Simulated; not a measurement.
# SrAg4Sb2: from the listed structure to its properties, part 2 of 2

This session takes SrAg4Sb2 and sets out to relax cell and atoms and compute bands, density of states and charges.

DFT r2SCAN, scalar-relativistic, plane waves, PAW.

### Step 4. Bands, states and charges

Contents of input.yaml:

```yaml
crystal:
  lattice:
    - [2.375942431, 1.3717510021, 8.4412176248]
    - [-2.375942431, 1.3717510021, 8.4412176248]
    - [0.0, -2.7435020043, 8.4412176248]
  atoms:
    - { symbol: Sr, position: [0.0, 0.0, 0.0] }
    - { symbol: Ag, position: [0.142763026, 0.142763026, 0.142763026] }
    - { symbol: Ag, position: [0.857236974, 0.857236974, 0.857236974] }
    - { symbol: Ag, position: [0.4356276339, 0.4356276339, 0.4356276339] }
    - { symbol: Ag, position: [0.5643723661, 0.5643723661, 0.5643723661] }
    - { symbol: Sb, position: [0.254629563, 0.254629563, 0.254629563] }
    - { symbol: Sb, position: [0.745370437, 0.745370437, 0.745370437] }
basis:
  ecutwfc: 500
kpoints:
  mp_grid: { grid: [12, 12, 12] }
  band_path:
    path:
      - [[0.0, 0.0, 0.0], [0.5, 0.5, 0.5], [0.8157278, 0.1842722, 0.5]]
      - [[0.5, -0.1842722, 0.1842722], [0.5, 0.0, 0.0], [0.0, 0.0, 0.0], [0.3421361, -0.3421361, 0.0]]
      - [[0.6578639, 0.0, 0.3421361], [0.5, 0.0, 0.5], [0.0, 0.0, 0.0]]
    npoints: 14
hamiltonian:
  xc: r2scan
scf:
  occupations: { method: gaussian, width: 0.1 }
  n_extra_bands: 17
output:
  forces: true
  stress: true
  eigenvalues: true
  populations: true
  dos: { projected: true, de: 0.02, nscf_kmesh: { grid: [18, 18, 18] } }
  bader: true
  write_density: true
  write_potential: true
  elf: true
  volumetric_format: npy
```

Started as:

```
$ dft run input.yaml --threads 2 --pin off --max-ram 5120MiB --backend cpu --events-out ev --progress --plain --runs-dir out
```

Output:

```text
Warning: RAYON_NUM_THREADS=2 ignored (pool sized by the plan → 2); use --threads N
basis.fft_grid_basis auto: the FFT boxes are laid along the combinations [[1, -1, 0], [0, 1, 0], [0, -1, 1]] of the cell's own vectors, 4.752, 8.876 and 4.752 Å long. The dense box has 36×72×36 points. Along the cell's own vectors, as sized, it would have 72×72×72, 4.00 times as many. Of the 12 symmetry operations that the crystal satisfies within crystal.symmetry.tolerance (time reversal apart; of a slab, those that keep its plane) the dense box along the cell's own vectors carries 12, and the one as laid loses 8 of those. basis.fft_grid_basis: typed keeps the cell's own vectors: state it where this run's energies or levels are differenced outside the engine with another run's, or held beside a run that keeps those vectors. Those combinations have planes normal to reciprocal vector 3, as the cell's own vectors have. Each planar average written beside output.write_density, output.write_potential has a row for each plane of the box: 36. The volumetric files lie along those combinations, not along the cell's own vectors: a cube or XSF file states them, and fields.json those of NumPy files.
scf.n_extra_bands = 17 over 58 filled bands (N_el = 116.0): the run solves 75 bands
Engine: dft, x86_64-unknown-linux-gnu
Pseudopotentials: kind: paw
Pseudopotential: Sr, paw, valence charge 10, recommended cutoff 500 eV (meta_gga), Sr.paw
Pseudopotential: Ag, paw, valence charge 19, recommended cutoff 500 eV (meta_gga), Ag.paw
Pseudopotential: Sb, paw, valence charge 15, recommended cutoff 500 eV (meta_gga), Sb.paw
Functional definition: r2SCAN
  parameter k0 = 0.174
  parameter k1 = 0.065
  parameter a1 = 4.9479
  exchange = r2scan_x(k0 = k0, k1 = k1, a1 = a1)
  correlation = r2scan_c
Crystal: 7 atoms, lattice volume = 165.070 Å³
Basis set: ecut = 500 eV, 4183 PW (Γ), FFT grids on a1−a2, a2, −a2+a3, exchange–correlation on 144×288×144 points (64 copies of the dense FFT grid, shifted against one another)
Bands: 75, of which v1, the nominal top of the filled ones, is band 58 counted from 1 (57 counted from 0)
Symmetry: 12 space group operations
Space group: R-3m (ITA 166), of the structure as read, at distance tolerance 5.5e-5 Å
k-points: 189 of 1728
Non-local potential: Sr, projectors of the file, l = 0: 3, l = 1: 2, l = 2: 2
Non-local potential: Ag, projectors of the file, l = 0: 3, l = 1: 2, l = 2: 2, l = 3: 1
Non-local potential: Sb, projectors of the file, l = 0: 2, l = 1: 2, l = 2: 2, l = 3: 2
PAW form: soft (Blöchl's): semilocal exchange-correlation on the pseudo side does not see the compensation charge
PAW frozen core: Sr, regenerated for the run's functional (the file was generated under x = pbe(κ = 0.804, μ = 0.2195149727645171), c = pbe(β = 0.06672455060314922))
PAW frozen core: Ag, regenerated for the run's functional (the file was generated under x = pbe(κ = 0.804, μ = 0.2195149727645171), c = pbe(β = 0.06672455060314922))
PAW frozen core: Sb, regenerated for the run's functional (the file was generated under x = pbe(κ = 0.804, μ = 0.2195149727645171), c = pbe(β = 0.06672455060314922))
PAW one-centre angular grid: Sr, 302 points (default); XC on 160 Gauss nodes
PAW one-centre angular grid: Ag, 590 points (default); XC on 160 Gauss nodes
PAW one-centre angular grid: Sb, 590 points (default); XC on 160 Gauss nodes
Initial density: superposition of atomic densities (neutral atoms: chi_scale 0, normalization atom), corrected by the library's trained network
Initial wavefunctions: pseudopotential atomic-orbital guess
Functional: x = r2scan, c = r2scan; τ floored in thin density (d = 2e-4 eV/Å³)
SCF iter   1: F=—  HF=-46971.663260 eV  |F-HF|=—  |Δ(HF+E_count)|=         —  Δρ=8.99e-3  dr2=1.85e-1  dr2_τ=1.20e-2  ethr=1.77e-3  ⟨swp⟩=7.9  Hψ=64257  notcnv=0  defer=690
preconditioner: auto → Kerker (q_TF=auto, 2.573 Å⁻¹)  [metal: Δε(μ)=0.047 eV  Ē_g=11.411 eV  σ=0.100 eV  W_gap=0.26  n_scr=42 (ndim 8)  ℏωp=22.8 eV  f_vac=0.001  D(μ)=0.62/eV (n_scr^D=2)]
SCF iter   2: F=—  HF=-46971.694355 eV  |F-HF|=—  |Δ(HF+E_count)|=   3.11e-2  Δρ=4.45e-3  dr2=4.39e-2  dr2_τ=2.68e-3  ethr=1.59e-4  ⟨swp⟩=2.6  Hψ=22782  notcnv=0  defer=1894
SCF iter   3: F=—  HF=-46971.693481 eV  |F-HF|=—  |Δ(HF+E_count)|=   8.75e-4  Δρ=1.84e-3  dr2=1.34e-2  dr2_τ=1.71e-4  ethr=3.78e-5  ⟨swp⟩=1.8  Hψ=12642  notcnv=0  defer=1894
SCF iter   4: F=—  HF=-46971.691994 eV  |F-HF|=—  |Δ(HF+E_count)|=   1.49e-3  Δρ=6.46e-4  dr2=1.27e-3  dr2_τ=2.33e-5  ethr=1.15e-5  ⟨swp⟩=2.0  Hψ=17522  notcnv=0  defer=1894
SCF iter   5: F=—  HF=-46971.691968 eV  |F-HF|=—  |Δ(HF+E_count)|=   2.60e-5  Δρ=2.13e-4  dr2=1.31e-4  dr2_τ=4.98e-6  ethr=1.09e-6  ⟨swp⟩=2.0  Hψ=17988  notcnv=0  defer=1894
SCF iter   6: F=—  HF=-46971.691971 eV  |F-HF|=—  |Δ(HF+E_count)|=   3.31e-6  Δρ=8.43e-5  dr2=3.53e-5  dr2_τ=7.61e-7  ethr=1.13e-7  ⟨swp⟩=2.0  Hψ=18844  notcnv=0  defer=1894
SCF iter   7: F=—  HF=-46971.691976 eV  |F-HF|=—  |Δ(HF+E_count)|=   4.93e-6  Δρ=4.77e-5  dr2=7.98e-6  dr2_τ=2.06e-7  ethr=3.04e-8  ⟨swp⟩=2.6  Hψ=21852  notcnv=0  defer=1910
SCF iter   8: F=—  HF=-46971.691975 eV  |F-HF|=—  |Δ(HF+E_count)|=   9.47e-7  Δρ=1.63e-5  dr2=1.03e-6  dr2_τ=3.38e-8  ethr=6.88e-9  ⟨swp⟩=2.1  Hψ=18188  notcnv=0  defer=1910
SCF iter   9: F=—  HF=-46971.691975 eV  |F-HF|=—  |Δ(HF+E_count)|=   2.65e-8  Δρ=5.34e-6  dr2=1.43e-7  dr2_τ=2.42e-9  ethr=8.88e-10  ⟨swp⟩=2.0  Hψ=17587  notcnv=0  defer=1910
SCF iter  10: F=-46971.691975 eV  HF=-46971.691975 eV  |F-HF|=1.00e-8  |Δ(HF+E_count)|=   2.22e-9  Δρ=2.46e-6  dr2=2.18e-8  dr2_τ=5.13e-10  ethr=8.62e-11  ⟨swp⟩=16.5  Hψ=115535  notcnv=0
SCF 1 converged in 10 iterations: F = -46971.691975 eV  dr2 = 2.18e-8
NSCF: frozen V_eff on 101 k-points
NSCF: frozen V_eff on 580 k-points
SCF converged after 10 iterations
Free energy (F): -46971.691975 eV
Harris-Foulkes:  -46971.691975 eV  (|F-HF|=1.00e-8)
Internal energy: -46971.688775 eV  (E = F + TS)
E sigma→0 (E₀):  -46971.690375 eV
Entropy (-TS):   -0.003200 eV (-0.457 meV/atom)
Fermi energy:    12.774353 eV
--- Per-component energies (eV) ---
  E_band       = -1720.192429
  E_kinetic    = 2771.310808
  E_local      = -18016.036090  (includes V_loc(G=0)·N_el)
  E_nonlocal   = 1256.823614
  E_hartree    = 8187.925158
  E_xc         = -1131.226853
  E_vxc        = -1434.023659  (∫ρ·V_xc dr)
  E_paw        = -27614.350897  (= ΣΔE_a)
  E_vpaw       = -2773.233483  (= ΣTr[D̂ρ^β])
  E_aug_tail   = 0.000230  (compensation charges beyond the density's cutoff)
  E_vtau       = 99.130293  (kinetic-family band-sum trace: ∫τ·v_τ [+ j·A + Jᵃ·Aᵃ] dr)
  E_ewald      = -12424.963540
  E_core_change = -1.171206  (= ΣΔE_core)
  E_smearing   = -0.003200  (= −TS)
  E_closure    = -0.000000  (closes the sum)
  Σ components = -46971.691975   (vs F -46971.691975, Δ=0.00e0)
--- Forces (eV/Å), atoms counted from 1 ---
  atom   1  Sr     0.00000000     0.00000000     0.00000000
  atom   2  Ag     0.00000000    -0.00000000     0.00030539
  atom   3  Ag     0.00000000     0.00000000    -0.00030539
  atom   4  Ag     0.00000000    -0.00000000     0.00093851
  atom   5  Ag     0.00000000     0.00000000    -0.00093851
  atom   6  Sb     0.00000000     0.00000000    -0.00073129
  atom   7  Sb     0.00000000    -0.00000000     0.00073129
  max |Σ_I F_I| component: 2.31e-18 eV/Å
--- Stress (GPa, compression-positive) ---
        0.002146       0.000000       0.000000
        0.000000       0.002146      -0.000000
        0.000000      -0.000000       0.007410
  P = ⅓ Tr σ = 0.0039 GPa (0.039 kbar)
--- Band table (eV; the first three rows and the last of 189) ---
  k-point 0: bands = ["-82.2793", "-82.2788", "-82.1577", "-82.1526", "-44.9168", "-44.9168", "-44.9161", "-44.9161", "-44.8771", "-44.8680", "-44.8115", "-44.8036", "-44.7863", "-44.7863", "-44.7550", "-44.7550", "-24.5063", "-16.8697", "-16.8695", "-16.8694", "-16.8694", "-16.8691", "-16.8691", "-16.8538", "-16.8538", "-16.8534", "-16.8534", "-5.9542", "-5.8943", "-5.8943", "1.7188", "2.3884", "6.4179", "6.4179", "6.8047", "6.8047", "6.9850", "6.9850", "7.0638", "7.0638", "7.0983", "7.2512", "7.2670", "7.8465", "7.8465", "8.0622", "8.1584", "8.2204", "8.2204", "8.3701", "8.3701", "8.5635", "8.5635", "11.7897", "12.2448", "12.2448", "13.0541", "13.1012", "13.1012", "13.8287", "14.3743", "15.2613", "15.2613", "16.4980", "16.4980", "16.9526", "16.9526", "17.1006", "17.2799", "17.8751", "17.8751", "18.1433", "20.4336", "21.6507", "21.8334"]
  k-point 1: bands = ["-82.2793", "-82.2788", "-82.1576", "-82.1527", "-44.9170", "-44.9169", "-44.9160", "-44.9159", "-44.8772", "-44.8681", "-44.8114", "-44.8042", "-44.7863", "-44.7853", "-44.7554", "-44.7549", "-24.5061", "-16.8697", "-16.8695", "-16.8694", "-16.8693", "-16.8692", "-16.8691", "-16.8538", "-16.8537", "-16.8534", "-16.8534", "-5.9526", "-5.8996", "-5.8954", "1.7663", "2.4063", "6.4016", "6.4442", "6.7489", "6.8025", "6.9084", "6.9748", "7.0496", "7.1310", "7.2265", "7.2610", "7.3286", "7.8345", "7.8524", "8.0792", "8.1479", "8.2126", "8.2357", "8.3557", "8.3764", "8.5114", "8.5449", "11.4119", "12.1632", "12.2349", "12.3693", "12.8705", "13.6595", "13.9751", "14.4485", "15.2534", "15.5163", "15.8251", "16.3302", "17.1040", "17.3682", "17.5084", "17.7602", "17.8479", "18.0488", "18.2210", "20.3207", "21.1941", "21.5828"]
  k-point 2: bands = ["-82.2793", "-82.2788", "-82.1574", "-82.1529", "-44.9175", "-44.9169", "-44.9160", "-44.9157", "-44.8776", "-44.8684", "-44.8111", "-44.8055", "-44.7863", "-44.7828", "-44.7566", "-44.7544", "-24.5057", "-16.8697", "-16.8696", "-16.8694", "-16.8693", "-16.8691", "-16.8690", "-16.8538", "-16.8536", "-16.8535", "-16.8532", "-5.9480", "-5.9138", "-5.8983", "1.9003", "2.4567", "6.3700", "6.5204", "6.6177", "6.7997", "6.8856", "7.0004", "7.0899", "7.1760", "7.2610", "7.2972", "7.5880", "7.8027", "7.8900", "8.0594", "8.1111", "8.1891", "8.2676", "8.3228", "8.4005", "8.4515", "8.4894", "10.8117", "11.3509", "11.8717", "12.1687", "12.4784", "13.9356", "14.2405", "14.3778", "15.4474", "15.7070", "15.8552", "16.4459", "17.1899", "17.5562", "17.8367", "17.9870", "18.1234", "18.7091", "19.1277", "19.5416", "20.9566", "21.3565"]
  k-point 188: bands = ["-82.2793", "-82.2788", "-82.1577", "-82.1526", "-44.9168", "-44.9168", "-44.9161", "-44.9161", "-44.8771", "-44.8680", "-44.8115", "-44.8036", "-44.7863", "-44.7863", "-44.7550", "-44.7550", "-24.5063", "-16.8699", "-16.8694", "-16.8694", "-16.8693", "-16.8691", "-16.8691", "-16.8539", "-16.8539", "-16.8533", "-16.8533", "-5.9550", "-5.8943", "-5.8943", "1.9811", "2.0804", "6.3935", "6.3935", "6.8400", "6.8400", "6.9308", "6.9725", "6.9725", "7.0646", "7.0646", "7.1853", "7.7427", "7.8378", "7.8749", "7.8749", "8.2005", "8.2005", "8.3717", "8.3717", "8.5472", "8.5551", "8.5551", "10.6881", "12.3131", "12.3131", "12.9864", "12.9864", "13.3683", "13.8008", "15.2794", "15.2794", "15.6164", "16.3583", "16.3583", "16.3704", "16.9371", "16.9371", "18.0335", "18.6406", "19.1724", "19.1724", "19.2873", "19.2873", "19.3713"]
--- Löwdin populations: 7 sites ---
  site symbol       q [e]
     0     Sr      8.4355
     1     Ag     18.6150
     2     Ag     18.6150
     3     Ag     18.6343
     4     Ag     18.6343
     5     Sb     16.1445
     6     Sb     16.1445
  spilling = 0.006698 (of n_electrons = 116.000000)
--- Bader charges: 7 sites ---
  site symbol  charge [e]  shift [e]
     0     Sr      1.4194     0.0000
     1     Ag      0.0358     0.0000
     2     Ag      0.0358     0.0000
     3     Ag     -0.1079     0.0000
     4     Ag     -0.1079     0.0000
     5     Sb     -0.6376     0.0000
     6     Sb     -0.6376     0.0000
  estimated error of the sums over rays = 7.0e-4 e
```

It took 5 min on 2 threads of Oxide Virtual Turin-like (Zen 5), shared host; peak memory 4.8 GiB.

Per atom:

```
atom  Löwdin electrons  Bader charge (e)  Bader volume (Å³)
 Sr1              8.44             +1.42               20.3
 Ag2             18.62             +0.04               19.0
 Ag3             18.62             +0.04               19.0
 Ag4             18.63             -0.11               21.2
 Ag5             18.63             -0.11               21.2
 Sb6             16.14             -0.64               32.2
 Sb7             16.14             -0.64               32.2
```

The Löwdin counts miss 0.78 of the 116 electrons, which the atomic orbitals do not span, so they are no charges.

bands.tsv at the labelled points (eV, zero at the Fermi level; the bands nearest the Fermi level):

```
point  band 55  band 56  band 57  band 58  band 59  band 60  band 61  band 62
    Γ    -0.53    -0.53     0.28     0.33     0.33     1.05     1.60     2.49
    T    -0.46    -0.46     0.21     0.21     0.59     1.03     2.50     2.50
   H2    -3.29    -2.91    -1.72    -1.69     0.21     1.98     2.77     3.55
   H0    -3.29    -2.91    -1.72    -1.69     0.21     1.98     2.77     3.55
    L    -2.57    -2.54    -2.42    -0.90     1.07     1.48     1.90     2.69
    Γ    -0.53    -0.53     0.28     0.33     0.33     1.05     1.60     2.49
   S0    -3.38    -2.92    -1.79    -1.66     0.24     2.14     2.65     3.54
   S2    -3.38    -2.92    -1.79    -1.66     0.24     2.14     2.65     3.54
    F    -2.40    -2.08    -1.95    -1.10    -0.28     1.15     1.23     3.72
    Γ    -0.53    -0.53     0.28     0.33     0.33     1.05     1.60     2.49
```

Counts of states by energy window (eV from the Fermi level), total and by projection:

```
from  to  total  Ag 5s  Ag 4d  Sb 5p
  -6  -5  17.88   0.46  16.01   1.08
  -5  -4  17.96   0.35  16.57   0.77
  -4  -3   2.51   0.35   1.08   0.86
  -3  -2   3.33   0.43   0.76   1.80
  -2  -1   3.63   0.21   0.63   2.42
  -1   0   1.40   0.06   0.22   0.95
   0   1   1.10   0.22   0.04   0.25
   1   2   3.30   1.24   0.14   0.63
   2   3   3.17   0.97   0.08   0.45
   3   4   4.44   0.82   0.06   0.41
   4   5   4.98   0.50   0.04   0.29
   5   6   4.59   0.32   0.03   0.27
```

A further 69 or so states lie below the table's range.

Axes a, b and c in the maps are those of this run's conventional cell (a, b, c = 4.752, 4.752, 25.324 Å).

Density in a lattice plane of the grid's cell (edges 4.75 and 25.32 Å, at 0.000 of the third edge), which holds Sr and Ag and Sb.

Values in e/Å³, 12 rows by 6 columns:
```
 0.10  0.09  0.18  0.31  0.18  0.09
 5.93  0.65  0.10  0.11  0.10  0.66
21.41  1.09  0.18  0.14  0.18  1.09
 0.06  0.05  0.05  0.10  0.05  0.05
 9.40  0.95  0.18  0.22  0.18  0.95
 0.10  0.08  0.10  0.17  0.10  0.08
 9.40  0.95  0.18  0.22  0.18  0.95
 0.06  0.05  0.05  0.10  0.05  0.05
21.41  1.09  0.18  0.14  0.18  1.09
 5.93  0.66  0.10  0.11  0.10  0.65
 0.10  0.09  0.18  0.31  0.18  0.09
 1.00  1.38  0.05  0.04  0.05  1.38
```
Columns run along the first of these edges and rows up along the second, over one cell in 6 and 12 even steps from the bottom left corner. Atoms in the plane (fractional): Sr at (0.00, 0.00), Ag at (0.00, 0.14), Ag at (0.00, 0.86), Ag at (0.00, 0.44), Ag at (0.00, 0.56), Sb at (0.00, 0.25), Sb at (0.00, 0.75).

ELF in the same plane.

Ten even steps from ' ' (0.00) to '@' (0.86):
```
::  ==**==  
::..------..
@@==......==
====......==
  --==::==--
**##::  ::##
            
==::++**++::
%%==::::::==
  ..........
%%==::::::==
==::++**++::
            
**##::  ::##
  --==::==--
====......==
@@==......==
::..------..
::  ==**==  
  @@  ..  @@
```
Columns run along the first of these edges and rows up along the second, over one cell in 6 and 20 even steps from the bottom left corner. Atoms in the plane (fractional): Sr at (0.00, 0.00), Ag at (0.00, 0.14), Ag at (0.00, 0.86), Ag at (0.00, 0.44), Ag at (0.00, 0.56), Sb at (0.00, 0.25), Sb at (0.00, 0.75).

Both are smooth fields of the valence electrons: close to the nuclei they are not physical.

Maxima of ELF outside the ion cores: 0.72 beside Sb, off the lines to its neighbours, 1.5 Å from Sb.

### Step 5. Outcome

The summary covers parts 1 to 2. Changes of volume or cell count from the first structure of part 1.

| quantity | value |
| --- | --- |
| relaxed cell (conventional) | a = 4.752 Å, b = 4.752 Å, c = 25.324 Å, α = 90.00°, β = 90.00°, γ = 120.00° |
| space group (0.01 Å) | R-3m (No. 166) |
| volume | 23.58 Å³/atom |
| formation energy (elements from runs with the same settings, not shown) | -0.36 eV/atom |
| gap | none (metal) |
| states at the Fermi level | 0.79 per eV per cell |
| Bader charges | Sr +1.42, Ag -0.11 to +0.04, Sb -0.64 e |

In words: The cell grew by 1.7 % in volume on relaxing. A measured lattice constant a of SrAg4Sb2 is 4.7404 Å (quoted in “Fermiology and transport properties of the proposed topological crystalline insulator SrAg4Sb2”, 2024, arxiv:2404.14561); the calculated 4.752 Å misses it by +0.2 %. Measured lattice constant c of SrAg4Sb2: 25.029 Å (quoted in “Fermiology and transport properties of the proposed topological crystalline insulator SrAg4Sb2”, 2024, arxiv:2404.14561). This calculation gives 25.324 Å (+1.2 %). That is the cell relaxed with r2SCAN, without thermal expansion or zero-point motion. Bands cross the Fermi level: a metal at this level of theory. Bader charges reach 1.4 e, so charge transfer in this metal is strong. These runs have no spin-orbit coupling; with Sb it would split and shift bands.
